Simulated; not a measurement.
# Tl²⁺ in [Xe] 4f14 5d10 6s1: an all-electron calculation

What are the levels of the thallium ion Tl2+, how large are its shells, and how does its energy divide?

Program: a radial shooting solver on a logarithmic mesh, Libxc functionals. Level of theory: Dirac Kohn-Sham, PBE, spin-unpolarised, spherical densities, point nucleus. These are calculated values, not measurements, unless marked.

**1. Starting point**

- element: thallium (Z = 81)
- charge: +2
- electrons: 79
- configuration: [Xe] 4f14 5d10 6s1

The outer shells:

Tl²⁺
```
[Xe] core
4f [↑↓][↑↓][↑↓][↑↓][↑↓][↑↓][↑↓]
5d [↑↓][↑↓][↑↓][↑↓][↑↓]
6s [↑ ]
```

**2. The run**

The run's settings:

```text
Z 81
configuration [Xe] 4f14 5d10 6s1 6p0 7s0
relativity Dirac
functional pbe,pbe
spin unpolarised
j_filling energy
nucleus point
c 137.035999084
```

**Question.** What will this run give?

As calculated:

```
                        quantity                   value
                    total energy     -20287.9018 hartree
exchange-correlation share of it                  1.88 %
                            −T/E                  1.1593
          highest occupied level       6s1/2, -25.367 eV
    most extended occupied level  6s1/2, <r> = 2.27 bohr
 radius at density 0.001 e/bohr³               3.61 bohr
    maxima of the radial density                       4
         ionisation energy, NIST        29.852 (exp.) eV
```

What this shows: 6 principal shells are occupied and 4 maxima appear in the radial density; where shells overlap, one shows as a shoulder or not at all. −T/E is 1.159: with relativity the kinetic term as defined here no longer equals −E. The top level binds by 25.367 eV, 85 % of the NIST ionisation energy of 29.852 eV; the potential of a semilocal functional falls off too fast, so its top eigenvalue is too shallow. Spin polarisation and multiplet splitting are left out.

**Sources of the measured values.**

From NIST: ionisation energy of Tl²⁺ 29.852 eV.

Run time: the run behind this took 0.22 s (wall time) on one thread (processor not recorded).
